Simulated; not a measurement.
# BeMoC4: from a guess to a relaxed structure, part 2 of 3

Aim: relax a trial structure of BeMoC4 and see where it ends.

DFT PBE, scalar-relativistic, plane waves, PAW.

## Step 4: Another rough relaxation

The end of the coarse run is made exact in the group found at a tolerance of 0.06 Å and reduced to its primitive cell.

input.yaml

```yaml
crystal:
  lattice:
    - [0.0, 2.906345797, 2.906345797]
    - [2.906345797, 0.0, 2.906345797]
    - [2.906345797, 2.906345797, 0.0]
  atoms:
    - { symbol: Be, position: [0.75, 0.75, 0.75] }
    - { symbol: Mo, position: [0.5, 0.5, 0.5] }
    - { symbol: C, position: [0.096335679, 0.096335679, 0.096335679] }
    - { symbol: C, position: [0.096335679, 0.096335679, 0.7109929631] }
    - { symbol: C, position: [0.096335679, 0.7109929631, 0.096335679] }
    - { symbol: C, position: [0.7109929631, 0.096335679, 0.096335679] }
basis:
  ecutwfc: 420
kpoints:
  mp_grid: { grid: [6, 6, 6] }
hamiltonian:
  xc: pbe
scf:
  occupations: { method: gaussian, width: 0.1 }
  lower_state_search: "off"
output:
  forces: true
  stress: true
  eigenvalues: true
relax:
  adjacent_minimum: "off"
  f_tol: 0.04
  max_steps: 70
  cell: { stress_tol: 0.4 }
```

Started as:

```bash
dft run input.yaml --threads 1 --pin off --max-ram 2560MiB --backend cpu --events-out ev --progress --plain --runs-dir out
```

What it wrote:

```text
Warning: RAYON_NUM_THREADS=1 ignored (pool sized by the plan → 1); use --threads N
Engine: dft, x86_64-unknown-linux-gnu
Pseudopotentials: kind: paw
Pseudopotential: Be, paw, valence charge 2, recommended cutoff 420 eV (normal), Be.paw
Pseudopotential: Mo, paw, valence charge 14, recommended cutoff 420 eV (normal), Mo.paw
Pseudopotential: C, paw, valence charge 4, recommended cutoff 420 eV (normal), C.paw
Functional definition: PBE
  parameter kappa = 0.804
  parameter beta = 0.06672455060314922
  exchange = pbe_x(kappa = kappa, mu = beta*pi^2/3)
  correlation = pbe_c(beta = beta)
Crystal: 6 atoms, lattice volume = 49.099 Å³
Basis set: ecut = 420 eV, 941 PW (Γ), exchange–correlation on 60×60×60 points (8 copies of the dense FFT grid, shifted against one another)
Bands: 22, of which v1, the nominal top of the filled ones, is band 16 counted from 1 (15 counted from 0)
Symmetry: 24 space group operations
Space group: F-43m (ITA 216), of the structure as read, at distance tolerance 3.7e-5 Å
k-points: 16 of 216 (time reversal used)
Non-local potential: Be, projectors of the file, l = 0: 2, l = 1: 2, l = 2: 1
Non-local potential: Mo, projectors of the file, l = 0: 3, l = 1: 2, l = 2: 2, l = 3: 1
Non-local potential: C, projectors of the file, l = 0: 2, l = 1: 2, l = 2: 1
PAW form: soft (Blöchl's): semilocal exchange-correlation on the pseudo side does not see the compensation charge
PAW one-centre angular grid: Be, 110 points (default); XC on 64 Gauss nodes
PAW one-centre angular grid: Mo, 590 points (default); XC on 64 Gauss nodes
PAW one-centre angular grid: C, 110 points (default); XC on 64 Gauss nodes
Initial density: superposition of atomic densities (neutral atoms: chi_scale 0, normalization atom), corrected by the library's trained network
Initial wavefunctions: pseudopotential atomic-orbital guess
Functional: x = pbe(κ = 0.804, μ = 0.2195149727645171), c = pbe(β = 0.06672455060314922)
SCF iter   1: F=—  HF=-6040.598626 eV  |F-HF|=—  |Δ(HF+E_count)|=         —  Δρ=2.21e-2  dr2=2.01e-1  ethr=1.77e-3  ⟨swp⟩=5.8  Hψ=1687  notcnv=0
preconditioner: auto → none  [insulator: Δε(μ)=0.139 eV  Ē_g=9.957 eV  σ=0.100 eV  W_gap=0.68  n_scr=14 (ndim 8)  ℏωp=26.0 eV  f_vac=0.000  D(μ)=2.54/eV (n_scr^D=26)  ε∞_Penn≈7.8]
SCF iter   2: F=—  HF=-6040.558018 eV  |F-HF|=—  |Δ(HF+E_count)|=   4.06e-2  Δρ=6.95e-3  dr2=1.47e-2  ethr=6.27e-4  ⟨swp⟩=2.9  Hψ=728  notcnv=0  defer=22
SCF iter   3: F=—  HF=-6040.556668 eV  |F-HF|=—  |Δ(HF+E_count)|=   1.35e-3  Δρ=2.76e-3  dr2=1.88e-3  ethr=4.59e-5  ⟨swp⟩=2.1  Hψ=496  notcnv=0  defer=22
SCF iter   4: F=—  HF=-6040.556662 eV  |F-HF|=—  |Δ(HF+E_count)|=   6.49e-6  Δρ=3.35e-4  dr2=1.64e-5  ethr=5.87e-6  ⟨swp⟩=2.1  Hψ=471  notcnv=0  defer=22
SCF iter   5: F=—  HF=-6040.556680 eV  |F-HF|=—  |Δ(HF+E_count)|=   1.85e-5  Δρ=3.43e-5  dr2=2.90e-7  ethr=5.14e-8  ⟨swp⟩=2.6  Hψ=596  notcnv=0  defer=22
SCF iter   6: F=-6040.556681 eV  HF=-6040.556681 eV  |F-HF|=1.63e-9  |Δ(HF+E_count)|=   3.68e-8  Δρ=5.66e-6  dr2=6.64e-9  ethr=3.13e-10  ⟨swp⟩=8.5  Hψ=1540  notcnv=0
SCF 1 converged in 6 iterations: F = -6040.556681 eV  dr2 = 6.64e-9
relax step   1: F+E_penalty+E_count = -6040.55668052 eV  Δ(F+E_penalty+E_count) = +0.000e0 eV  max|allowed force component| = 9.641e-2 eV/Å  Δτ_max = 0.0000 Å  P = +0.288 GPa  Ω = 49.099 Å³  (6 SCF iters, dr2 threshold 1.00e-7 eV, accepted)
Crystal: 6 atoms, lattice volume = 49.002 Å³
Initial density: handed on by an earlier stage of this run
Initial wavefunctions: those handed on with the density
iter 1 solved again at ethr=4.66e-7 eV; its pass at ethr=3.10e-3 eV (dr2=1.49e-4 eV) is discarded
SCF iter   1: F=—  HF=-6040.557673 eV  |F-HF|=—  |Δ(HF+E_count)|=         —  Δρ=4.85e-4  dr2=1.70e-4  ethr=4.66e-7  ⟨swp⟩=2.6  Hψ=1982  notcnv=0
preconditioner: auto → none  [insulator: Δε(μ)=0.119 eV  Ē_g=9.933 eV  σ=0.100 eV  W_gap=0.60  n_scr=14 (ndim 8)  ℏωp=26.0 eV  f_vac=0.000  D(μ)=2.59/eV (n_scr^D=26)  ε∞_Penn≈7.8]
SCF iter   2: F=—  HF=-6040.557641 eV  |F-HF|=—  |Δ(HF+E_count)|=   3.20e-5  Δρ=1.56e-4  dr2=1.50e-5  ethr=4.66e-7  ⟨swp⟩=2.3  Hψ=511  notcnv=0
iter 3 did not close the SCF: its close was put off for the readings that it lacked (scf_convergence_deferred on its scf_iter line)
SCF iter   3: F=-6040.557638 eV  HF=-6040.557638 eV  |F-HF|=5.36e-8  |Δ(HF+E_count)|=   2.88e-6  Δρ=3.09e-5  dr2=1.87e-7  ethr=4.68e-8  ⟨swp⟩=2.3  Hψ=511  notcnv=0
iter 4 did not close the SCF: its close was put off for the readings that it lacked (scf_convergence_deferred on its scf_iter line)
SCF iter   4: F=-6040.557638 eV  HF=-6040.557638 eV  |F-HF|=1.87e-10  |Δ(HF+E_count)|=   1.85e-8  Δρ=9.05e-6  dr2=1.35e-8  ethr=5.83e-10  ⟨swp⟩=2.1  Hψ=512  notcnv=0
iter 5 did not close the SCF: its close was put off for the readings that it lacked (scf_convergence_deferred on its scf_iter line)
SCF iter   5: F=-6040.557638 eV  HF=-6040.557638 eV  |F-HF|=1.98e-10  |Δ(HF+E_count)|=   2.20e-9  Δρ=2.13e-6  dr2=1.03e-9  ethr=4.21e-11  ⟨swp⟩=2.0  Hψ=513  notcnv=0
SCF iter   6: F=-6040.557638 eV  HF=-6040.557638 eV  |F-HF|=1.82e-12  |Δ(HF+E_count)|=  9.09e-11  Δρ=2.24e-7  dr2=1.28e-11  ethr=3.21e-12  ⟨swp⟩=1.1  Hψ=923  notcnv=0
SCF 2 converged in 6 iterations: F = -6040.557638 eV  dr2 = 1.28e-11
relax step   2: F+E_penalty+E_count = -6040.55763795 eV  Δ(F+E_penalty+E_count) = -9.574e-4 eV  max|allowed force component| = 6.018e-2 eV/Å  Δτ_max = 0.0017 Å  P = +0.481 GPa  Ω = 49.002 Å³  energy of the carried Pulay correction = +2.657e-4 eV  (6 SCF iters, dr2 threshold 5.81e-7 eV, accepted)
Crystal: 6 atoms, lattice volume = 49.034 Å³
iter 1 solved again at ethr=2.19e-6 eV; its pass at ethr=3.10e-3 eV (dr2=7.02e-4 eV) is discarded
SCF iter   1: F=—  HF=-6040.558164 eV  |F-HF|=—  |Δ(HF+E_count)|=         —  Δρ=9.23e-4  dr2=7.39e-4  ethr=2.19e-6  ⟨swp⟩=1.1  Hψ=1684  notcnv=0
preconditioner: auto → none  [insulator: Δε(μ)=0.119 eV  Ē_g=9.915 eV  σ=0.100 eV  W_gap=0.60  n_scr=14 (ndim 8)  ℏωp=26.0 eV  f_vac=0.000  D(μ)=2.58/eV (n_scr^D=26)  ε∞_Penn≈7.9]
SCF iter   2: F=—  HF=-6040.558016 eV  |F-HF|=—  |Δ(HF+E_count)|=   1.47e-4  Δρ=3.17e-4  dr2=8.42e-5  ethr=2.19e-6  ⟨swp⟩=2.2  Hψ=511  notcnv=0
SCF iter   3: F=—  HF=-6040.558010 eV  |F-HF|=—  |Δ(HF+E_count)|=   6.01e-6  Δρ=4.56e-5  dr2=5.17e-7  ethr=2.63e-7  ⟨swp⟩=2.4  Hψ=532  notcnv=0
iter 4 did not close the SCF: its close was put off for the readings that it lacked (scf_convergence_deferred on its scf_iter line)
SCF iter   4: F=-6040.558010 eV  HF=-6040.558010 eV  |F-HF|=7.96e-9  |Δ(HF+E_count)|=   2.91e-9  Δρ=1.50e-5  dr2=4.45e-8  ethr=1.62e-9  ⟨swp⟩=2.0  Hψ=525  notcnv=0
iter 5 did not close the SCF: its close was put off for the readings that it lacked (scf_convergence_deferred on its scf_iter line)
SCF iter   5: F=-6040.558010 eV  HF=-6040.558010 eV  |F-HF|=4.91e-11  |Δ(HF+E_count)|=   2.01e-8  Δρ=3.19e-6  dr2=2.19e-9  ethr=1.39e-10  ⟨swp⟩=2.8  Hψ=602  notcnv=0
SCF iter   6: F=-6040.558010 eV  HF=-6040.558010 eV  |F-HF|=7.28e-12  |Δ(HF+E_count)|=  5.93e-10  Δρ=4.85e-7  dr2=4.15e-11  ethr=6.85e-12  ⟨swp⟩=1.2  Hψ=933  notcnv=0
SCF 3 converged in 6 iterations: F = -6040.558010 eV  dr2 = 4.15e-11
relax step   3: F+E_penalty+E_count = -6040.55801045 eV  Δ(F+E_penalty+E_count) = -3.725e-4 eV  max|allowed force component| = 4.250e-3 eV/Å  Δτ_max = 0.0018 Å  P = +0.071 GPa  Ω = 49.034 Å³  energy of the carried Pulay correction = +1.787e-4 eV  (6 SCF iters, dr2 threshold 5.79e-7 eV, accepted)
Initial wavefunctions: pseudopotential atomic-orbital guess (no wavefunctions were taken with the density)
iter 1 solved again at ethr=9.16e-7 eV; its pass at ethr=3.10e-3 eV (dr2=2.93e-4 eV) is discarded
SCF iter   1: F=—  HF=-6040.557467 eV  |F-HF|=—  |Δ(HF+E_count)|=         —  Δρ=2.12e-5  dr2=3.45e-8  ethr=9.16e-7  ⟨swp⟩=2.8  Hψ=2483  notcnv=0
eigensolver tolerance schedule: the retry pair's looser diagonalisation over-reported the residual by 8486.31 of it (diagonalisation noise at an unbounded share of the residual, at the tolerance the schedule requests for it); recorded, not acted on — ethr = c·dr2/N_el stays at c = 1.0e-1
preconditioner: auto → none  [insulator: Δε(μ)=0.120 eV  Ē_g=9.920 eV  σ=0.100 eV  W_gap=0.60  n_scr=14 (ndim 8)  ℏωp=26.0 eV  f_vac=0.000  D(μ)=2.59/eV (n_scr^D=26)  ε∞_Penn≈7.9]
SCF iter   2: F=—  HF=-6040.557472 eV  |F-HF|=—  |Δ(HF+E_count)|=   5.08e-6  Δρ=1.08e-5  dr2=8.11e-9  ethr=1.08e-10  ⟨swp⟩=2.9  Hψ=672  notcnv=0
iter 3 did not close the SCF: its close was put off for the readings that it lacked (scf_convergence_deferred on its scf_iter line)
SCF iter   3: F=-6040.557472 eV  HF=-6040.557472 eV  |F-HF|=1.50e-10  |Δ(HF+E_count)|=   1.73e-8  Δρ=1.52e-6  dr2=6.56e-10  ethr=2.53e-11  ⟨swp⟩=2.0  Hψ=541  notcnv=0
iter 4 did not close the SCF: its close was put off for the readings that it lacked (scf_convergence_deferred on its scf_iter line)
SCF iter   4: F=-6040.557472 eV  HF=-6040.557472 eV  |F-HF|=7.28e-12  |Δ(HF+E_count)|=  3.91e-11  Δρ=5.03e-7  dr2=6.40e-11  ethr=2.05e-12  ⟨swp⟩=2.5  Hψ=509  notcnv=0
iter 5 did not close the SCF: its close was put off for the readings that it lacked (scf_convergence_deferred on its scf_iter line)
SCF iter   5: F=-6040.557472 eV  HF=-6040.557472 eV  |F-HF|=5.46e-12  |Δ(HF+E_count)|=  1.09e-11  Δρ=1.39e-7  dr2=8.88e-12  ethr=1.00e-12  ⟨swp⟩=1.0  Hψ=352  notcnv=0
SCF iter   6: F=-6040.557472 eV  HF=-6040.557472 eV  |F-HF|=9.09e-13  |Δ(HF+E_count)|=  9.09e-13  Δρ=2.35e-8  dr2=1.76e-13  ethr=1.00e-12  ⟨swp⟩=1.4  Hψ=782  notcnv=0
SCF 4 converged in 6 iterations: F = -6040.557472 eV  dr2 = 1.76e-13
relax step   4: F+E_penalty+E_count = -6040.55747170 eV  Δ(F+E_penalty+E_count) = +5.388e-4 eV  max|allowed force component| = 4.164e-3 eV/Å  Δτ_max = 0.0000 Å  P = +0.066 GPa  Ω = 49.034 Å³  stress off target by 6.55e-2 GPa  SCF on the basis re-selected at this cell (its energy is not comparable with the rows above)  (6 SCF iters)
basis re-selected at this cell: Δ(F+E_penalty+E_count) = +5.388e-4 eV, ΔP = -0.005 GPa vs the last step (what re-selecting the basis moved, of the pressure what is left beyond the Pulay correction that the steps carried, after the strain that the cell walked since its last selection, with what the two solves' SCF thresholds leave and, on support functions, any second-order correction that the steps lacked; it is no measure of the basis error at this ecutwfc). This SCF's stress stands 6.55e-2 GPa from its target on what of the cell is left free (relax.cell.stress_tol is 4.00e-1 GPa) and its largest allowed force component is 4.16e-3 eV/Å (relax.f_tol is 4.00e-2 eV/Å): within both
SCF converged after 6 iterations
Free energy (F): -6040.557472 eV
Harris-Foulkes:  -6040.557472 eV  (|F-HF|=9.09e-13)
Internal energy: -6040.544532 eV  (E = F + TS)
E sigma→0 (E₀):  -6040.551002 eV
Entropy (-TS):   -0.012939 eV (-2.157 meV/atom)
Fermi energy:    14.645014 eV
--- Per-component energies (eV) ---
  E_band       = -39.736167
  E_kinetic    = 811.058986
  E_local      = -1294.706712  (includes V_loc(G=0)·N_el)
  E_nonlocal   = 256.801951
  E_hartree    = 420.669834
  E_xc         = -394.305107
  E_vxc        = -486.676188  (∫ρ·V_xc dr)
  E_paw        = -3654.277539  (= ΣΔE_a)
  E_vpaw       = -167.553921  (= ΣTr[D̂ρ^β])
  E_aug_tail   = 0.000060  (compensation charges beyond the density's cutoff)
  E_ewald      = -2185.786007
  E_smearing   = -0.012939  (= −TS)
  E_closure    = 0.000000  (closes the sum)
  Σ components = -6040.557472   (vs F -6040.557472, Δ=0.00e0)
--- Forces (eV/Å), atoms counted from 1 ---
  atom   1  Be    -0.00000000     0.00000000    -0.00000000
  atom   2  Mo     0.00000000    -0.00000000     0.00000000
  atom   3  C      0.00416357     0.00416357     0.00416357
  atom   4  C     -0.00416357    -0.00416357     0.00416357
  atom   5  C     -0.00416357     0.00416357    -0.00416357
  atom   6  C      0.00416357    -0.00416357    -0.00416357
  max |Σ_I F_I| component: 1.70e-16 eV/Å
--- Stress (GPa, compression-positive) ---
        0.065548       0.000000       0.000000
        0.000000       0.065548       0.000000
        0.000000       0.000000       0.065548
  P = ⅓ Tr σ = 0.0655 GPa (0.655 kbar)
--- Band table (eV; the first three rows and the last of 16) ---
  k-point 0: bands = ["-46.9402", "-21.0364", "-21.0364", "-21.0364", "-6.8179", "4.7293", "4.8761", "4.8761", "4.8761", "8.4505", "8.4505", "8.4505", "8.8066", "8.8066", "15.3413", "16.4177", "16.4177", "16.4177", "18.3742", "18.3742", "19.8370", "19.8370"]
  k-point 1: bands = ["-46.9398", "-21.0475", "-21.0378", "-21.0378", "-6.7229", "3.2986", "4.5434", "4.5434", "5.9638", "8.7490", "8.7490", "9.1240", "9.4680", "9.4680", "15.4067", "15.8262", "15.8262", "16.0343", "17.6131", "17.6131", "20.1836", "20.3983"]
  k-point 2: bands = ["-46.9390", "-21.0696", "-21.0406", "-21.0406", "-6.5214", "2.1131", "4.0439", "4.0439", "6.5077", "9.4367", "9.4367", "10.6830", "10.9219", "10.9219", "13.9825", "14.3951", "14.3951", "16.4382", "16.4382", "17.4895", "19.4293", "20.6241"]
  k-point 15: bands = ["-46.9381", "-21.0689", "-21.0582", "-21.0536", "-6.4185", "2.5632", "3.2979", "3.3020", "7.7533", "8.3545", "9.6677", "10.6234", "11.1770", "13.3836", "13.8692", "14.2856", "14.7674", "16.4037", "16.7396", "17.8138", "18.1973", "18.4372"]
--- Relaxed structure (3 steps of the walk, 3 accepted, 1 SCFs on fresh bases) ---
  F+E_penalty+E_count = -6040.55747170 eV   max|allowed force component| = 4.164e-3 eV/Å   (the final SCF, on the basis selected at the relaxed cell)
  cell:  # Å, volume = 49.0335 Å³
    - [-3.22919202584758e-33, 2.905055066536771, 2.905055066536771]
    - [2.905055066536771, -9.36274611044565e-34, 2.905055066536771]
    - [2.905055066536771, 2.905055066536771, -2.700547177434663e-33]
  atoms:
    - { symbol: Be, position: [0.75, 0.75, 0.75] }
    - { symbol: Mo, position: [0.5, 0.5, 0.5] }
    - { symbol: C, position: [0.09668592002604938, 0.09668592002604938, 0.09668592002604938] }
    - { symbol: C, position: [0.09668592002604938, 0.09668592002604938, 0.7099422399218518] }
    - { symbol: C, position: [0.09668592002604937, 0.7099422399218518, 0.09668592002604937] }
    - { symbol: C, position: [0.7099422399218518, 0.09668592002604937, 0.09668592002604937] }
```

Run time: 4 s. Hardware: 1 thread of Intel Xeon 6975P-C (Granite Rapids), shared host; peak memory 0.39 GiB.

Relaxation path:

```
step  E - E(step 1) (eV/cell)  largest force component (eV/Å)  pressure (GPa)  volume (Å³)
   1                   0.0000                          0.0964            0.29        49.10
   2                  -0.0010                          0.0602            0.48        49.00
   3                  -0.0013                          0.0043            0.07        49.03
   4                  -0.0008                          0.0042            0.07        49.03
```

Step 1 is the start. Step 4 repeats the geometry before it on a plane-wave basis chosen anew for that cell, so its energy need not be comparable with the rows above.

Lengths and angles in the start's conventional setting:

|  | before | after | change |
| --- | --- | --- | --- |
| a (Å) | 5.813 | 5.810 | 0.0 % |
| b (Å) | 5.813 | 5.810 | 0.0 % |
| c (Å) | 5.813 | 5.810 | 0.0 % |
| volume (Å³/atom) | 8.18 | 8.17 | -0.1 % |
| shortest distance (Å) | 1.584 | 1.589 | +0.3 % |
| space group (0.01 Å) | F-43m | F-43m | same |

The run keeps the 24 symmetry operations of the start, so it could not have lowered the symmetry.

## Step 5: Spin check on a coarse mesh

input.yaml

```yaml
crystal:
  lattice:
    - [0.0, 2.9050550665, 2.9050550665]
    - [2.9050550665, 0.0, 2.9050550665]
    - [2.9050550665, 2.9050550665, 0.0]
  atoms:
    - { symbol: Be, position: [0.25, 0.25, 0.25] }
    - { symbol: Mo, position: [0.5, 0.5, 0.5], spin: 1.0 }
    - { symbol: C, position: [0.90331408, 0.2900577601, 0.90331408] }
    - { symbol: C, position: [0.90331408, 0.90331408, 0.90331408] }
    - { symbol: C, position: [0.2900577601, 0.90331408, 0.90331408] }
    - { symbol: C, position: [0.90331408, 0.90331408, 0.2900577601] }
basis:
  ecutwfc: 420
kpoints:
  mp_grid: { grid: [6, 6, 6] }
hamiltonian:
  xc: pbe
scf:
  occupations: { method: gaussian, width: 0.1 }
  lower_state_search: "off"
output:
  forces: true
  stress: true
  eigenvalues: true
  populations: true
magnetization:
  spin_polarized: true
```

Started as:

```bash
dft run input.yaml --threads 1 --pin off --max-ram 2560MiB --backend cpu --events-out ev --progress --plain --runs-dir out
```

What it wrote (excerpt; [...] marks lines left out):

```text
[...]
SCF converged after 15 iterations
Magnetization: -0.0000 μB (16.0000 up, 16.0000 down)
Absolute magnetization: 0.0000 μB (∫|ρ↑−ρ↓|, with the PAW one-centre terms)
Spin contamination: 0.0000 ħ² per cell (⟨S²⟩ above its minimum at these occupations)
[...]
        0.000000      -0.000000       0.065546
  P = ⅓ Tr σ = 0.0655 GPa (0.655 kbar)
--- Band table (eV; the first three rows and the last of 32) ---
[... band rows left out ...]
[...]
--- Löwdin populations: 6 sites ---
  site symbol       q [e]    m [muB]
     0     Be      0.5347    -0.0000
     1     Mo     13.7342    -0.0000
     2      C      4.3076     0.0000
     3      C      4.3076     0.0000
     4      C      4.3076     0.0000
     5      C      4.3076     0.0000
  spilling = 0.015645 (of n_electrons = 32.000000)
```

Wall time 3.2 s (1 thread of Intel Xeon 6975P-C (Granite Rapids), shared host); peak memory 0.39 GiB.

By site:

```
atom  Löwdin electrons
 Be1              0.53
 Mo2             13.73
  C3              4.31
  C4              4.31
  C5              4.31
  C6              4.31
```

The Löwdin counts miss 0.50 of the 32 electrons, which the atomic orbitals do not span, so they are no charges.

The same cell is solved with trial moments on Mo. The largest site moment that stays is 0.00 μB and the cell's total 0.00 μB. The workflow keeps spin only above 0.25 μB on a site, so the next run goes without spin.

(Part 2 of 3 ends here.)
